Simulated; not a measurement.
# AlGaAs₂ with one Li guest: a line through a two-coordinate scan

One line of a two-coordinate grid on AlGaAs₂ with one Li guest (13 atoms in the cell, cell charge +1): place of Li13 along a1 is varied, at place of Li13 along a2 = 0.667.

Method: DFT PBEsol, scalar-relativistic, plane waves, PAW.

3 further runs of the same task are left out: 3 set aside as unsound or not needed.

## 1. Starting point

The structure is trigonal, space group R3m (No. 160). Conventional cell: a = 4.009 Å, b = 4.009 Å, c = 19.631 Å, α = 90.00°, β = 90.00°, γ = 120.00°. Al (site symmetry 3m) has 4 As at 2.45 to 2.46 Å as nearest neighbours. Ga (site symmetry 3m) has 4 As at 2.45 to 2.46 Å as nearest neighbours. Around As (site symmetry 3m) lie 3 Ga at 2.46 Å and 1 Al at 2.46 Å. Around As (site symmetry 3m) lie 3 Al at 2.45 Å and 1 Ga at 2.45 Å.

Structure file:

```
Al Ga As
1.0
     2.00436    1.15722    6.54365
    -2.00436    1.15722    6.54365
     0.00000   -2.31444    6.54365
Al Ga As
1 1 2
Cartesian
  0.0000 0.0000 19.6263
  0.0000 0.0000 9.8180
  0.0000 0.0000 2.4538
  0.0000 0.0000 12.2715
```

It goes back to an entry of the Materials Project, which need not be the stable form.

This cell was relaxed beforehand with the same method: volume 22.77 Å³/atom, gap on the mesh 0.82 eV.

## 2. Plan of the line

Atoms count from 1 in the order of the input.

A guest moved over a lattice plane through the rigid host; the plane is (1 0 −2) of the conventional cell, half-way across the widest gap between atomic layers, origin above As10.

The axes are (1) place of Li13 along a1: 6 values from 0.000 to 0.833, periodic; (2) place of Li13 along a2: 6 values from 0.000 to 0.833, periodic.

Nothing else is relaxed (host rigid, guest held in the plane). Points are written as (first, second).

The two vectors of the plane (Å): (0.000, 2.314, -6.544); (-4.009, 0.000, 0.000).

## 3. Grid point (0/6, 4/6) of the map's two axes

The input, input.yaml:

```yaml
crystal:
  lattice:
    - [-2.0043598364, -1.1572176911, -6.5436546976]
    - [-6.0130795093, -3.4716530734, 0.0]
    - [-6.0130795093, 3.4716530734, 0.0]
  atoms:
    - { symbol: Al, position: [0.0007067391, 0.666431087, 0.6666666667] }
    - { symbol: Al, position: [0.0007067391, 0.3330977536, 0.3333333333] }
    - { symbol: Al, position: [0.0007067391, 0.9997644203, 0.0] }
    - { symbol: Ga, position: [0.4996101919, 0.1667966027, 0.6666666667] }
    - { symbol: Ga, position: [0.4996101919, 0.8334632694, 0.3333333333] }
    - { symbol: Ga, position: [0.4996101919, 0.500129936, 0.0] }
    - { symbol: As, position: [0.6250078732, 0.7916640423, 0.6666666667] }
    - { symbol: As, position: [0.6250078732, 0.4583307089, 0.3333333333] }
    - { symbol: As, position: [0.6250078732, 0.1249973756, 0.0] }
    - { symbol: As, position: [0.1246721957, 0.2917759348, 0.6666666667] }
    - { symbol: As, position: [0.1246721957, 0.9584426014, 0.3333333333] }
    - { symbol: As, position: [0.1246721957, 0.6251092681, 0.0] }
    - { symbol: Li, position: [0.0621981457, 0.3683555025, 1.0553562268] }
total_charge: 1
basis:
  ecutwfc: 420
kpoints:
  mp_grid: { grid: [4, 4, 4] }
hamiltonian:
  xc: pbesol
  pseudopotentials: { kind: paw, paw: { folder: soft_1 } }
scf:
  occupations: { method: gaussian, width: 0.05 }
output:
  forces: true
  stress: true
  eigenvalues: true
  write_density: true
  write_potential: true
  elf: true
  volumetric_format: npy
```

Command:

```console
> dft run input.yaml --threads 4 --pin off --max-ram 8192MiB --backend cpu --events-out ev --progress --plain --runs-dir out
```

The program printed:

```text
Warning: <dir> the record states the generating functional pbe (its physics header spells it `PBE`), which answers neither for hamiltonian.xc's functional nor for the pbesol family's — results may be inconsistent (PPs are generated against a specific XC)
Warning: <dir> the record states the generating functional pbe (its physics header spells it `PBE`), which answers neither for hamiltonian.xc's functional nor for the pbesol family's — results may be inconsistent (PPs are generated against a specific XC)
Warning: <dir> the record states the generating functional pbe (its physics header spells it `PBE`), which answers neither for hamiltonian.xc's functional nor for the pbesol family's — results may be inconsistent (PPs are generated against a specific XC)
Warning: <dir> the record states the generating functional pbe (its physics header spells it `PBE`), which answers neither for hamiltonian.xc's functional nor for the pbesol family's — results may be inconsistent (PPs are generated against a specific XC)
Warning: RAYON_NUM_THREADS=4 ignored (pool sized by the plan → 4); use --threads N
Engine: dft, aarch64-unknown-linux-gnu
Pseudopotentials: kind: paw
Pseudopotential: Al, paw, valence charge 3, recommended cutoff 420 eV (normal), <dir>
Pseudopotential: Ga, paw, valence charge 13, recommended cutoff 420 eV (normal), <dir>
Pseudopotential: As, paw, valence charge 15, recommended cutoff 420 eV (normal), <dir>
Pseudopotential: Li, paw, valence charge 3, recommended cutoff 420 eV (normal), <dir>
Functional definition: PBEsol
  exchange = pbesol_x
  correlation = pbesol_c
Crystal: 13 atoms, lattice volume = 273.202 Å³
Basis set: ecut = 420 eV, 5345 PW (Γ), exchange–correlation on 96×96×96 points (8 copies of the dense FFT grid, shifted against one another)
Bands: 84, of which v1, the nominal top of the filled ones, is band 70 counted from 1 (69 counted from 0)
Symmetry: 1 space group operations
Space group: P1 (ITA 1), of the structure as read, at distance tolerance 6.5e-5 Å
k-points: 36 of 64 (time reversal used)
Non-local potential: Al, projectors of the file, l = 0: 2, l = 1: 2, l = 2: 1
Non-local potential: Ga, projectors of the file, l = 0: 2, l = 1: 2, l = 2: 3, l = 3: 1
Non-local potential: As, projectors of the file, l = 0: 2, l = 1: 2, l = 2: 3, l = 3: 1
Non-local potential: Li, projectors of the file, l = 0: 3, l = 1: 2, l = 2: 1
PAW form: soft (Blöchl's): semilocal exchange-correlation on the pseudo side does not see the compensation charge
PAW frozen core: Al, regenerated for the run's functional, and the local potential with it (the file was generated under x = pbe(κ = 0.804, μ = 0.2195149727645171), c = pbe(β = 0.06672455060314922))
PAW frozen core: Ga, regenerated for the run's functional, and the local potential with it (the file was generated under x = pbe(κ = 0.804, μ = 0.2195149727645171), c = pbe(β = 0.06672455060314922))
PAW frozen core: As, regenerated for the run's functional, and the local potential with it (the file was generated under x = pbe(κ = 0.804, μ = 0.2195149727645171), c = pbe(β = 0.06672455060314922))
PAW one-centre angular grid: Al, 110 points (default); XC on 64 Gauss nodes
PAW one-centre angular grid: Ga, 590 points (default); XC on 64 Gauss nodes
PAW one-centre angular grid: As, 590 points (default); XC on 64 Gauss nodes
PAW one-centre angular grid: Li, 110 points (default); XC on 64 Gauss nodes
Initial density: superposition of atomic densities (chi_scale 0.1, normalization cell, long waves kept (reshape's long-wave potential 0.02 eV rms))
Initial wavefunctions: pseudopotential atomic-orbital guess
Functional: x = pbesol(κ = 0.804, μ = 0.12345679012345678), c = pbesol(β = 0.046)
SCF iter   1: F=—  HF=-41896.868629 eV  |F-HF|=—  |Δ(HF+E_count)|=         —  Δρ=5.82e-2  dr2=9.77e0  ethr=3.10e-3  ⟨swp⟩=6.4  Hψ=11258  notcnv=0  defer=19
preconditioner: auto → Resta (q_TF=auto, 2.441 Å⁻¹)  ε∞=3.3  [insulator: Δε(μ)=0.875 eV  Ē_g=13.005 eV  σ=0.050 eV  W_gap=1.00  n_scr=68 (ndim 8)  ℏωp=19.8 eV  f_vac=0.000  D(μ)=0.00/eV (n_scr^D=0)  ε∞_Penn≈3.3]
SCF iter   2: F=—  HF=-41894.217457 eV  |F-HF|=—  |Δ(HF+E_count)|=    2.65e0  Δρ=2.68e-2  dr2=2.10e0  ethr=3.10e-3  ⟨swp⟩=3.0  Hψ=5392  notcnv=0  defer=255
SCF iter   3: F=—  HF=-41893.518419 eV  |F-HF|=—  |Δ(HF+E_count)|=   6.99e-1  Δρ=7.18e-3  dr2=1.59e-1  ethr=1.50e-3  ⟨swp⟩=2.9  Hψ=5675  notcnv=0  defer=255
SCF iter   4: F=—  HF=-41893.445246 eV  |F-HF|=—  |Δ(HF+E_count)|=   7.32e-2  Δρ=3.37e-3  dr2=2.71e-2  ethr=1.14e-4  ⟨swp⟩=2.7  Hψ=5540  notcnv=0  defer=255
SCF iter   5: F=—  HF=-41893.450330 eV  |F-HF|=—  |Δ(HF+E_count)|=   5.08e-3  Δρ=8.70e-4  dr2=3.07e-3  ethr=1.94e-5  ⟨swp⟩=2.0  Hψ=4435  notcnv=0  defer=255
SCF iter   6: F=—  HF=-41893.450742 eV  |F-HF|=—  |Δ(HF+E_count)|=   4.13e-4  Δρ=3.73e-4  dr2=4.86e-4  ethr=2.19e-6  ⟨swp⟩=2.0  Hψ=5253  notcnv=0  defer=255
SCF iter   7: F=—  HF=-41893.450913 eV  |F-HF|=—  |Δ(HF+E_count)|=   1.71e-4  Δρ=1.28e-4  dr2=4.33e-5  ethr=3.47e-7  ⟨swp⟩=2.0  Hψ=5253  notcnv=0  defer=255
SCF iter   8: F=—  HF=-41893.451071 eV  |F-HF|=—  |Δ(HF+E_count)|=   1.58e-4  Δρ=3.16e-5  dr2=3.10e-6  ethr=3.09e-8  ⟨swp⟩=2.0  Hψ=5502  notcnv=0  defer=255
SCF iter   9: F=—  HF=-41893.451074 eV  |F-HF|=—  |Δ(HF+E_count)|=   3.57e-6  Δρ=9.34e-6  dr2=3.91e-7  ethr=2.21e-9  ⟨swp⟩=2.0  Hψ=5253  notcnv=0  defer=255
SCF iter  10: F=-41893.451074 eV  HF=-41893.451074 eV  |F-HF|=3.47e-8  |Δ(HF+E_count)|=   3.59e-7  Δρ=3.37e-6  dr2=2.67e-8  ethr=7.14e-11  ⟨swp⟩=16.6  Hψ=29368  notcnv=0
SCF 1 converged in 10 iterations: F = -41893.451074 eV  dr2 = 2.67e-8
SCF converged after 10 iterations
Free energy (F): -41893.451074 eV
Harris-Foulkes:  -41893.451074 eV  (|F-HF|=3.47e-8)
Internal energy: -41893.451074 eV  (E = F + TS)
E sigma→0 (E₀):  -41893.451074 eV
Fermi energy:    7.534770 eV
--- Per-component energies (eV) ---
  E_band       = -1862.798240
  E_kinetic    = 1006.119931
  E_local      = -19131.250830  (includes V_loc(G=0)·N_el)
  E_nonlocal   = -2615.173690
  E_hartree    = 10754.854433
  E_xc         = -723.595990
  E_vxc        = -702.619695  (∫ρ·V_xc dr)
  E_paw        = -19077.204135  (= ΣΔE_a)
  E_vpaw       = -1929.583925  (= ΣTr[D̂ρ^β])
  E_aug_tail   = -0.000505  (compensation charges beyond the density's cutoff)
  E_ewald      = -12115.645223
  E_core_change = 8.444936  (= ΣΔE_core)
  E_smearing   = -0.000000  (= −TS)
  E_closure    = -0.000000  (closes the sum)
  E_deformation_potential = 13.811687  (in the stress; not in F)
  Σ components = -41893.451074   (vs F -41893.451074, Δ=0.00e0)
--- Forces (eV/Å), atoms counted from 1 ---
  atom   1  Al     0.34485818    -0.92725424     0.58795886
  atom   2  Al    -4.63098099     3.65210931     1.44677553
  atom   3  Al     0.26269962     0.02289969     0.30278274
  atom   4  Ga     0.00123372     0.10828136    -0.24652936
  atom   5  Ga    -0.03875645    -0.07716072    -0.37763869
  atom   6  Ga     0.03604695    -0.00069022    -0.49015343
  atom   7  As    -0.01983233     0.01855128     0.15212174
  atom   8  As     0.11766188    -0.11175428     0.13280140
  atom   9  As     0.01802717     0.00734025     0.07720305
  atom  10  As    -0.18345666     0.02629179    -0.14983546
  atom  11  As     0.00072596     0.08839023    -0.23612365
  atom  12  As    -4.83207462    -3.66181209    -1.24568559
  atom  13  Li     8.92386480     0.85481961     0.04633640
  max |Σ_I F_I| component: 1.72e-5 eV/Å
--- Stress (GPa, compression-positive) ---
        8.854021       0.028486       0.448846
        0.028492       7.425657       1.371553
        0.448849       1.371565       2.249681
  P = ⅓ Tr σ = 6.1765 GPa (61.765 kbar)
--- Band table (eV; the first three rows and the last of 36) ---
  k-point 0: bands = ["-39.5379", "-28.0206", "-28.0059", "-27.9975", "-27.9820", "-27.9746", "-27.9157", "-27.9114", "-27.9041", "-27.8926", "-27.8867", "-27.7371", "-27.7342", "-27.7264", "-27.7226", "-27.7131", "-27.6616", "-27.6597", "-27.6544", "-27.6526", "-27.6444", "-27.5876", "-27.5865", "-27.5733", "-27.5709", "-27.5678", "-27.5577", "-27.5572", "-27.5427", "-27.5401", "-27.5389", "-7.3664", "-7.3524", "-7.3481", "-7.2902", "-7.2693", "-7.2673", "-7.2546", "-7.2520", "-7.2402", "-7.2168", "-7.2150", "-7.1937", "-7.1925", "-7.1577", "-7.1563", "-5.2247", "-3.8031", "-3.6220", "-3.3704", "-2.8903", "-2.8318", "0.9200", "0.9322", "1.0292", "1.2652", "1.5932", "3.2085", "3.2818", "3.7130", "3.7831", "4.7233", "4.8387", "5.2925", "5.3472", "5.6590", "5.8577", "7.0423", "7.0902", "7.1543", "7.9153", "8.6820", "9.0285", "9.3461", "10.1621", "10.5712", "10.7174", "10.8875", "10.9490", "11.1718", "11.5087", "11.5616", "11.6184", "12.8560"]
  k-point 1: bands = ["-39.5379", "-28.0206", "-28.0059", "-27.9975", "-27.9820", "-27.9746", "-27.9157", "-27.9114", "-27.9041", "-27.8926", "-27.8867", "-27.7371", "-27.7342", "-27.7264", "-27.7226", "-27.7131", "-27.6616", "-27.6597", "-27.6544", "-27.6526", "-27.6444", "-27.5876", "-27.5865", "-27.5733", "-27.5710", "-27.5678", "-27.5577", "-27.5572", "-27.5427", "-27.5401", "-27.5389", "-7.3666", "-7.3514", "-7.3483", "-7.2896", "-7.2740", "-7.2673", "-7.2546", "-7.2511", "-7.2387", "-7.2172", "-7.2153", "-7.1945", "-7.1925", "-7.1572", "-7.1560", "-5.0388", "-3.9793", "-3.6812", "-3.4686", "-2.9279", "-2.8513", "0.8246", "1.0276", "1.0967", "1.3301", "1.8592", "3.5497", "3.6669", "3.8556", "4.1695", "4.5483", "4.8330", "4.8763", "5.2429", "5.4329", "5.7525", "6.0073", "6.5457", "6.9752", "8.5484", "9.2100", "9.6014", "9.6994", "9.9117", "10.1312", "10.4657", "10.8556", "11.2194", "11.3082", "11.3960", "11.7904", "11.9979", "12.2706"]
  k-point 2: bands = ["-39.5379", "-28.0206", "-28.0059", "-27.9975", "-27.9820", "-27.9746", "-27.9157", "-27.9114", "-27.9041", "-27.8926", "-27.8867", "-27.7371", "-27.7342", "-27.7264", "-27.7226", "-27.7131", "-27.6616", "-27.6597", "-27.6544", "-27.6526", "-27.6444", "-27.5876", "-27.5865", "-27.5733", "-27.5710", "-27.5678", "-27.5577", "-27.5572", "-27.5427", "-27.5401", "-27.5389", "-7.3670", "-7.3519", "-7.3463", "-7.2891", "-7.2808", "-7.2672", "-7.2546", "-7.2489", "-7.2370", "-7.2175", "-7.2152", "-7.1957", "-7.1927", "-7.1569", "-7.1555", "-4.5830", "-4.4844", "-3.8516", "-3.2004", "-3.1167", "-2.9179", "0.7482", "1.1629", "1.2427", "1.2538", "3.0247", "3.1442", "3.5117", "3.7313", "4.1851", "4.6082", "4.6830", "4.8246", "5.2787", "5.3156", "6.0499", "6.0880", "6.5548", "6.6760", "8.2401", "8.4559", "8.8195", "9.9213", "10.0859", "10.1151", "10.5666", "11.0436", "11.2906", "11.4343", "11.6173", "11.7943", "11.8766", "11.9231"]
  k-point 35: bands = ["-39.5379", "-28.0206", "-28.0059", "-27.9975", "-27.9820", "-27.9746", "-27.9157", "-27.9114", "-27.9041", "-27.8926", "-27.8867", "-27.7371", "-27.7342", "-27.7264", "-27.7226", "-27.7131", "-27.6616", "-27.6597", "-27.6544", "-27.6526", "-27.6444", "-27.5876", "-27.5865", "-27.5733", "-27.5710", "-27.5678", "-27.5577", "-27.5572", "-27.5427", "-27.5401", "-27.5389", "-7.3681", "-7.3533", "-7.3457", "-7.2877", "-7.2819", "-7.2666", "-7.2541", "-7.2488", "-7.2369", "-7.2166", "-7.2164", "-7.1950", "-7.1928", "-7.1572", "-7.1553", "-4.4010", "-4.2628", "-3.8258", "-3.5452", "-3.5208", "-2.9169", "0.7489", "1.0820", "1.7348", "1.8378", "2.6154", "2.8236", "3.8274", "4.0202", "4.5219", "4.6413", "4.7448", "5.1269", "5.5238", "5.5826", "5.6470", "5.6926", "6.0868", "6.1011", "8.0647", "8.5224", "8.6786", "9.5420", "9.7390", "9.9455", "10.7125", "10.8587", "10.9759", "11.0902", "11.2100", "11.5661", "11.7154", "11.9590"]
```

Wall time 38 s (4 threads of Arm Neoverse V1, shared host); peak memory 1.1 GiB.

Density in a lattice plane of the grid's cell (edges 6.94 and 6.94 Å, at 0.000 of the third edge), which holds Al and Ga and As.

Values in e/Å³, 12 rows by 12 columns:
```
 0.15  0.15  0.11  0.04  0.02  0.02  0.06  0.09  0.14  0.14  0.14  0.17
 0.33  0.39  0.19  0.06  0.02  0.02  0.00  0.03  0.03  0.03  0.05  0.14
 0.50  0.89  0.53  0.17  0.06  0.05  0.06  0.04  0.02  0.02  0.03  0.14
 0.68 17.52  7.93  0.50  0.21  0.21  0.18  0.11  0.05  0.03  0.04  0.15
 0.53  8.07 16.31  0.88  0.43  1.47  3.02  0.41  0.11  0.04  0.04  0.12
 0.23  0.61  0.84  0.52  0.36  3.07 41.20  2.96  0.18  0.06  0.03  0.08
 0.69  2.23  0.22  0.17  0.15  0.41  3.01  1.43  0.21  0.05  0.03  0.03
 0.07  0.86  0.07  0.05  0.06  0.15  0.38  0.45  0.21  0.07  0.03  0.03
 0.07  0.07  0.04  0.03  0.04  0.14  0.50  0.89  0.50  0.17  0.07  0.06
 0.14  0.12  0.07  0.03  0.04  0.15  0.73 16.46  8.01  0.51  0.20  0.13
 0.11  0.18  0.11  0.04  0.03  0.10  0.46  7.93 17.37  0.88  0.39  0.16
 0.05  0.11  0.12  0.05  0.03  0.05  0.15  0.44  0.66  0.50  0.34  0.16
```
Columns run along the first of these edges and rows up along the second, over one cell in 12 and 12 even steps from the bottom left corner. Atoms in the plane (fractional): Al at (0.00, 1.00), Ga at (0.50, 0.50), As at (0.63, 0.12), As at (0.12, 0.63).

ELF in the same plane.

Ten even steps from ' ' (0.01) to '@' (0.92):
```
      ..::..          ..::==++++++****####**--  
++++++==--..              ..::::----------======
@@@@@@%%**--..                        ....::==##
@@@@@@@@%%**--..                          ..==##
####%%%%%%##**--........                  ::==**
**++----++####++--::::::::::..            ::==**
**--    ..++####++::::::::::::....        ::++**
##++..    --##%%++::::....::::::::        ::==**
####++==--++##%%++::..    ..::::::..      ..--++
::--++****######++::..  ..  ..::::....      ....
  ....--++******==::::      ..::::::..          
..++==  ..--==----::::::..::::::::::..          
  --==..    ......::--============::..          
                  ..==**##%%%%##**++::..        
....              ::==**##########**++--::......
--::::..          ::==****++----++**##**++--::::
--==--::..        ..==****--..  ..++##%%%%**--::
..--==--::..      ..--****++..  ..==##@@@@%%--..
    ::----..        ::++****++----++##@@@@@@--  
@@::  ::::..        ..::++**********##%%@@%%--..
```
Columns run along the first of these edges and rows up along the second, over one cell in 24 and 20 even steps from the bottom left corner. Atoms in the plane (fractional): Al at (0.00, 1.00), Ga at (0.50, 0.50), As at (0.63, 0.12), As at (0.12, 0.63).

Both are smooth fields of the valence electrons: close to the nuclei they are not physical.

The highest ELF values outside the cores: 0.93 on the Al–As line, 1.1 Å from Al; 0.93 beside Al, off the lines to its neighbours, 1.0 Å from Al; 0.79 on the As–Ga line, 1.1 Å from As.

[end of part 1 of 3]
